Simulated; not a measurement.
# Mn3CuN (Pm-3m): from the listed cell to zero pressure, part 2 of 2

Aim: the volume at which the pressure of Mn3CuN (Pm-3m) vanishes.

DFT PBE, scalar-relativistic, plane waves, PAW. The steps go on from the part before.

## Step 4: Next volume, run 3

The input, input.yaml:

```yaml
crystal:
  lattice:
    - [3.8183809007, 0.0, 0.0]
    - [0.0, 3.8183809007, 0.0]
    - [0.0, 0.0, 3.8183809007]
  atoms:
    - { symbol: Mn, position: [0.0, 0.5, 0.5], spin: 2.37 }
    - { symbol: Mn, position: [0.5, 0.5, 0.0], spin: 2.37 }
    - { symbol: Mn, position: [0.5, 0.0, 0.5], spin: 2.37 }
    - { symbol: Cu, position: [0.0, 0.0, 0.0] }
    - { symbol: "N", position: [0.5, 0.5, 0.5] }
basis:
  ecutwfc: 300
  ecutrho_ratio: 4
kpoints:
  mp_grid: { grid: [4, 4, 4] }
hamiltonian:
  xc: pbe
scf:
  occupations: { method: gaussian, width: 0.05 }
output:
  forces: true
  stress: true
  eigenvalues: true
  populations: true
magnetization:
  spin_polarized: true
```

Command:

```sh
$ dft run input.yaml --threads 1 --pin off --max-ram 2560MiB --backend cpu --events-out ev --progress --plain --runs-dir out
```

Log:

```text
Warning: basis.ecutwfc = 300 eV is below the records' recommended 420 eV, and the density's cutoff is lower with it unless basis.ecutrho_ratio is high enough to keep the records' density cutoff: compare with a run at a higher cutoff
Warning: basis.ecutrho_ratio = 4 (ecutrho = 1200 eV) is below the records' recommended 1680 eV
Warning: RAYON_NUM_THREADS=1 ignored (pool sized by the plan → 1); use --threads N
Engine: dft, x86_64-unknown-linux-gnu
Pseudopotentials: kind: paw
Pseudopotential: Mn, paw, valence charge 15, recommended cutoff 420 eV (normal), Mn.paw
Pseudopotential: Cu, paw, valence charge 19, recommended cutoff 420 eV (normal), Cu.paw
Pseudopotential: N, paw, valence charge 5, recommended cutoff 420 eV (normal), N.paw
Functional definition: PBE
  parameter kappa = 0.804
  parameter beta = 0.06672455060314922
  exchange = pbe_x(kappa = kappa, mu = beta*pi^2/3)
  correlation = pbe_c(beta = beta)
Crystal: 5 atoms, lattice volume = 55.672 Å³
Basis set: ecut = 300 eV, 691 PW (Γ), exchange–correlation on 48×48×48 points (8 copies of the dense FFT grid, shifted against one another)
Bands: 46, of which v1, the nominal top of the filled ones, is band 35 counted from 1 (34 counted from 0)
Symmetry: 48 space group operations
Space group: Pm-3m (ITA 221), of the structure as read, at distance tolerance 3.8e-5 Å
Magnetic group: BNS 221.92 (UNI 1594), of the structure as read, at distance tolerance 3.8e-5 Å
k-points: 10 of 64
Non-local potential: Mn, projectors of the file, l = 0: 3, l = 1: 2, l = 2: 3, l = 3: 1
Non-local potential: Cu, projectors of the file, l = 0: 3, l = 1: 2, l = 2: 3, l = 3: 1
Non-local potential: N, projectors of the file, l = 0: 2, l = 1: 2, l = 2: 1
PAW form: soft (Blöchl's): semilocal exchange-correlation on the pseudo side does not see the compensation charge
PAW one-centre angular grid: Mn, 590 points (default); XC on 64 Gauss nodes
PAW one-centre angular grid: Cu, 590 points (default); XC on 64 Gauss nodes
PAW one-centre angular grid: N, 110 points (default); XC on 64 Gauss nodes
Initial density: superposition of atomic densities (chi_scale 0.1, normalization cell, long waves kept (reshape's long-wave potential 0.01 eV rms))
Starting moments: Σ|m| = 7.11 μB on 3 of 5 sites
Initial wavefunctions: pseudopotential atomic-orbital guess
Functional: x = pbe(κ = 0.804, μ = 0.2195149727645171), c = pbe(β = 0.06672455060314922)
SCF iter   1: F=—  HF=-18703.471451 eV  |F-HF|=—  |Δ(HF+E_count)|=         —  Δρ=7.20e-2 (↑4.74e-2 ↓7.20e-2)  dr2=4.27e0  dr2_m=4.56e-1  M=6.429 μB ∫|m|=6.739 μB  β_m=0.30  ethr=3.10e-3  ⟨swp⟩=4.5  Hψ=2730  notcnv=0
Mixer restart at iter 1: flushing history
preconditioner: auto → Resta (q_TF=auto, 2.828 Å⁻¹)  ε∞=17.9  [insulator: Δε(μ)=0.102 eV  Ē_g=7.374 eV  σ=0.050 eV  W_gap=0.63  n_scr=18 (ndim 8)  ℏωp=30.3 eV  f_vac=0.000  D(μ)=3.89/eV (n_scr^D=32)  ε∞_Penn≈17.9]
spin=Collinear: Resta preconditioning applied to the charge; magnetization (m = ρ↑ − ρ↓) channel mixes plain (no charge-response kernel on spin).
SCF iter   2: F=—  HF=-18703.313112 eV  |F-HF|=—  |Δ(HF+E_count)|=   1.58e-1  Δρ=3.68e-2 (↑3.68e-2 ↓1.96e-2)  dr2=1.95e-1  dr2_m=2.93e-1  M=6.879 μB ∫|m|=7.289 μB  β_m=0.30  ethr=3.10e-3  ⟨swp⟩=2.0  Hψ=1767  notcnv=0  defer=50
preconditioner: auto → Kerker (q_TF=auto, 2.828 Å⁻¹)  [metal: Δε(μ)=0.010 eV  Ē_g=7.526 eV  σ=0.050 eV  W_gap=0.11  n_scr=18 (ndim 8)  ℏωp=30.3 eV  f_vac=0.000  D(μ)=5.28/eV (n_scr^D=80)]
spin=Collinear: Kerker preconditioning applied to the charge; magnetization (m = ρ↑ − ρ↓) channel mixes plain (no charge-response kernel on spin).
SCF iter   3: F=—  HF=-18703.810274 eV  |F-HF|=—  |Δ(HF+E_count)|=   4.97e-1  Δρ=3.95e-2 (↑3.95e-2 ↓2.45e-2)  dr2=4.44e-1  dr2_m=4.13e-1  M=7.281 μB ∫|m|=7.758 μB  β_m=0.30  ethr=2.83e-4  ⟨swp⟩=2.0  Hψ=1627  notcnv=0  defer=50
SCF iter   4: F=—  HF=-18704.342209 eV  |F-HF|=—  |Δ(HF+E_count)|=   5.32e-1  Δρ=3.46e-2 (↑3.46e-2 ↓1.79e-2)  dr2=3.06e-1  dr2_m=3.01e-1  M=7.380 μB ∫|m|=7.899 μB  β_m=0.28  ethr=2.83e-4  ⟨swp⟩=2.0  Hψ=1186  notcnv=0  defer=50
SCF iter   5: F=—  HF=-18704.808582 eV  |F-HF|=—  |Δ(HF+E_count)|=   4.66e-1  Δρ=1.73e-2 (↑1.73e-2 ↓1.10e-2)  dr2=4.32e-2  dr2_m=8.82e-2  M=7.362 μB ∫|m|=7.912 μB  β_m=0.60  ethr=2.83e-4  ⟨swp⟩=2.2  Hψ=1463  notcnv=0  defer=50
SCF iter   6: F=—  HF=-18705.147325 eV  |F-HF|=—  |Δ(HF+E_count)|=         —  Δρ=8.54e-3 (↑8.54e-3 ↓6.64e-3)  dr2=3.95e-3  dr2_m=2.77e-2  M=7.407 μB ∫|m|=8.066 μB  β_m=0.64  ethr=6.26e-5  ⟨swp⟩=2.5  Hψ=1788  notcnv=0  defer=50
Mixer restart at iter 6: flushing history
SCF iter   7: F=—  HF=-18705.144301 eV  |F-HF|=—  |Δ(HF+E_count)|=   3.02e-3  Δρ=2.91e-3 (↑2.91e-3 ↓2.66e-3)  dr2=1.28e-3  dr2_m=3.70e-3  M=7.406 μB ∫|m|=8.065 μB  β_m=0.82  ethr=5.72e-6  ⟨swp⟩=2.4  Hψ=1568  notcnv=0  defer=50
SCF iter   8: F=—  HF=-18705.144779 eV  |F-HF|=—  |Δ(HF+E_count)|=   4.78e-4  Δρ=2.18e-3 (↑1.46e-3 ↓2.18e-3)  dr2=4.07e-3  dr2_m=1.27e-4  M=7.406 μB ∫|m|=8.059 μB  β_m=0.58  ethr=1.85e-6  ⟨swp⟩=2.0  Hψ=1601  notcnv=0  defer=50
SCF iter   9: F=—  HF=-18705.144198 eV  |F-HF|=—  |Δ(HF+E_count)|=   5.81e-4  Δρ=3.48e-4 (↑2.92e-4 ↓3.48e-4)  dr2=1.35e-4  dr2_m=8.69e-6  M=7.406 μB ∫|m|=8.060 μB  β_m=0.79  ethr=1.85e-6  ⟨swp⟩=2.0  Hψ=1600  notcnv=0  defer=50
SCF iter  10: F=—  HF=-18705.144270 eV  |F-HF|=—  |Δ(HF+E_count)|=   7.20e-5  Δρ=4.01e-4 (↑2.39e-4 ↓4.01e-4)  dr2=1.06e-4  dr2_m=1.25e-5  M=7.406 μB ∫|m|=8.061 μB  β_m=0.71  ethr=1.96e-7  ⟨swp⟩=2.0  Hψ=1388  notcnv=0  defer=50
SCF iter  11: F=—  HF=-18705.144246 eV  |F-HF|=—  |Δ(HF+E_count)|=   2.48e-5  Δρ=5.14e-5 (↑5.14e-5 ↓3.36e-5)  dr2=1.28e-6  dr2_m=3.22e-7  M=7.406 μB ∫|m|=8.061 μB  β_m=0.85  ethr=1.53e-7  ⟨swp⟩=2.0  Hψ=1385  notcnv=0  defer=50
SCF iter  12: F=—  HF=-18705.144501 eV  |F-HF|=—  |Δ(HF+E_count)|=   2.55e-4  Δρ=3.34e-5 (↑1.77e-5 ↓3.34e-5)  dr2=1.10e-6  dr2_m=4.35e-8  M=7.406 μB ∫|m|=8.061 μB  β_m=0.93  ethr=1.86e-9  ⟨swp⟩=2.0  Hψ=1598  notcnv=0  defer=50
SCF iter  13: F=—  HF=-18705.144501 eV  |F-HF|=—  |Δ(HF+E_count)|=   5.10e-8  Δρ=1.55e-5 (↑9.54e-6 ↓1.55e-5)  dr2=3.12e-7  dr2_m=5.08e-9  M=7.406 μB ∫|m|=8.061 μB  β_m=0.94  ethr=1.60e-9  ⟨swp⟩=1.5  Hψ=1021  notcnv=0  defer=50
SCF iter  14: F=-18705.144501 eV  HF=-18705.144501 eV  |F-HF|=1.48e-8  |Δ(HF+E_count)|=   5.10e-8  Δρ=2.94e-6 (↑2.94e-6 ↓2.66e-6)  dr2=1.32e-8  dr2_m=2.66e-10  M=7.406 μB ∫|m|=8.061 μB  ethr=1.45e-10  ⟨swp⟩=7.1  Hψ=3300  notcnv=0
SCF 1 converged in 14 iterations: F = -18705.144501 eV  dr2 = 1.32e-8
SCF converged after 14 iterations
Magnetization: 7.4058 μB (38.2029 up, 30.7971 down)
Absolute magnetization: 8.0625 μB (∫|ρ↑−ρ↓|, with the PAW one-centre terms)
Spin contamination: 0.1443 ħ² per cell (⟨S²⟩ above its minimum at these occupations)
Per-site moments (μB) at R_I (Å): [(2.1592881094902063, 0.7875410607693749), (2.159288109490206, 0.7875410607693749), (2.1592881094902054, 0.7875410607693749), (0.1235409175204419, 1.113751249065744), (-0.10893752170140863, 0.7875410607693749)]
Free energy (F): -18705.144501 eV
Harris-Foulkes:  -18705.144501 eV  (|F-HF|=1.48e-8)
Internal energy: -18705.140817 eV  (E = F + TS)
E sigma→0 (E₀):  -18705.142659 eV
Entropy (-TS):   -0.003684 eV (-0.737 meV/atom)
Fermi energy:    16.639791 eV
--- Per-component energies (eV) ---
  E_band       = -977.493874
  E_kinetic    = 1352.142204
  E_local      = -9788.124716  (includes V_loc(G=0)·N_el)
  E_nonlocal   = 1181.657298
  E_hartree    = 4156.248326
  E_xc         = -491.696766
  E_vxc        = -629.974345  (∫ρ·V_xc dr)
  E_paw        = -5709.340216  (= ΣΔE_a)
  E_vpaw       = -1405.691121  (= ΣTr[D̂ρ^β])
  E_aug_tail   = -0.003021  (compensation charges beyond the density's cutoff)
  E_ewald      = -9406.023926
  E_smearing   = -0.003684  (= −TS)
  E_closure    = 0.000000  (closes the sum)
  Σ components = -18705.144501   (vs F -18705.144501, Δ=0.00e0)
--- Forces (eV/Å), atoms counted from 1 ---
  atom   1  Mn     0.00000000    -0.00000000    -0.00000000
  atom   2  Mn     0.00000000    -0.00000000     0.00000000
  atom   3  Mn     0.00000000    -0.00000000     0.00000000
  atom   4  Cu    -0.00000000    -0.00000000    -0.00000000
  atom   5  N      0.00000000    -0.00000000    -0.00000000
  max |Σ_I F_I| component: 1.09e-28 eV/Å
--- Stress (GPa, compression-positive) ---
       -0.103962       0.000000       0.000000
        0.000000      -0.103962       0.000000
        0.000000       0.000000      -0.103962
  P = ⅓ Tr σ = -0.1040 GPa (-1.040 kbar)
--- Band table (eV; the first three rows and the last of 20) ---
  k-point 0 ↑: bands = ["-96.1897", "-63.9443", "-63.8881", "-63.8881", "-53.5357", "-53.5357", "-53.5357", "-32.8456", "-32.8456", "-32.8456", "-32.5716", "-32.5716", "-32.5716", "-32.5542", "-32.5542", "-32.5542", "-1.0033", "9.5613", "11.6899", "11.6899", "11.6899", "12.2168", "12.2168", "12.3883", "12.3883", "12.3883", "13.9462", "13.9462", "13.9462", "14.9055", "14.9055", "15.5477", "15.5477", "15.8192", "15.8192", "15.8192", "16.4482", "16.5217", "16.5217", "16.5217", "19.2195", "20.8806", "20.8806", "20.8806", "24.2194", "24.2194"]
  k-point 1 ↑: bands = ["-96.1886", "-63.9371", "-63.8952", "-63.8881", "-53.5348", "-53.5347", "-53.5347", "-32.8318", "-32.8318", "-32.8230", "-32.5777", "-32.5777", "-32.5774", "-32.5742", "-32.5593", "-32.5593", "-0.7233", "9.5582", "10.7549", "11.1321", "11.1321", "12.4068", "12.5319", "12.6106", "12.9966", "12.9966", "13.7154", "14.0882", "14.0882", "14.6922", "15.0065", "15.4671", "15.4671", "15.4718", "15.5039", "15.7980", "16.1505", "16.4968", "16.4968", "16.5311", "19.5498", "19.7225", "21.8053", "21.8053", "24.3995", "26.2814"]
  k-point 2 ↑: bands = ["-96.1850", "-63.9255", "-63.9068", "-63.8880", "-53.5319", "-53.5319", "-53.5308", "-32.8141", "-32.8141", "-32.7920", "-32.6086", "-32.5870", "-32.5870", "-32.5703", "-32.5607", "-32.5607", "-0.4054", "8.7046", "10.8156", "10.8156", "11.6354", "12.1824", "12.9220", "13.1291", "13.1873", "13.5983", "13.5983", "13.8656", "13.8656", "14.1357", "14.9147", "15.2266", "15.3120", "15.3120", "15.3728", "15.7229", "15.7809", "16.4954", "16.4954", "16.5403", "19.3205", "20.0881", "22.9984", "22.9984", "24.9379", "25.6515"]
  k-point 9 ↓: bands = ["-95.8868", "-61.1819", "-61.1819", "-61.1819", "-53.2443", "-53.2443", "-53.2443", "-30.7073", "-30.3107", "-30.3107", "-29.8783", "-29.8783", "-29.8783", "-29.6729", "-29.6729", "-29.6729", "0.7602", "8.7683", "8.7683", "8.7683", "12.8678", "13.5099", "13.5099", "13.5099", "14.0559", "14.0559", "16.0356", "16.0356", "16.0356", "16.6594", "16.6594", "16.6594", "16.9370", "16.9370", "16.9370", "18.4746", "18.4746", "18.9383", "18.9383", "18.9383", "20.7039", "20.7039", "20.7039", "22.1658", "26.8199", "26.8199"]
--- Löwdin populations: 5 sites ---
  site symbol       q [e]    m [muB]
     0     Mn     14.6075     2.5400
     1     Mn     14.6075     2.5400
     2     Mn     14.6075     2.5400
     3     Cu     18.7164     0.0966
     4      N      5.7039    -0.1525
  spilling = 0.010973 (of n_electrons = 69.000000)
```

Wall time 5.2 s (1 thread of Intel Xeon Platinum 8259CL at 2.50GHz (Skylake/Cascade Lake), shared host); peak memory 0.41 GiB.

Read off: volume 11.134 Å³/atom, pressure -0.10 GPa, a metal on this mesh, moments in the atoms' spheres Mn 2.16; Cu 0.12; N -0.11 μB.

## Step 5: The runs together

```tsv
run	functional	volume (Å³/atom)	pressure (GPa)	energy from the first of its functional (meV/atom)	k mesh
1	PBE	11.226	-1.68	0.0	4×4×4
2	PBE	11.101	0.63	-0.8	4×4×4
3	PBE	11.134	-0.10	-2.8	4×4×4
```

## Step 6: Results

The summary covers parts 1 to 2. Changes of volume or cell count from the first structure of part 1.

| quantity | value |
| --- | --- |
| volume | 11.134 Å³/atom |
| pressure | -0.10 GPa |
| conventional cell | a = 3.818 Å, b = 3.818 Å, c = 3.818 Å, α = 90.00°, β = 90.00°, γ = 90.00° |
| gap on the mesh | none (metal) |
| moments in the spheres | Mn 2.16; Cu 0.12; N -0.11 μB |

In words: The volume went from 11.23 to 11.13 Å³/atom (-0.8 %), where 0.10 GPa is left. Only the order of the starting moments is followed; others weren't tried in this session.

These runs use a low cutoff (300 eV) and a coarse mesh on purpose, to show what cheap settings give: their numbers aren't properties of the material.
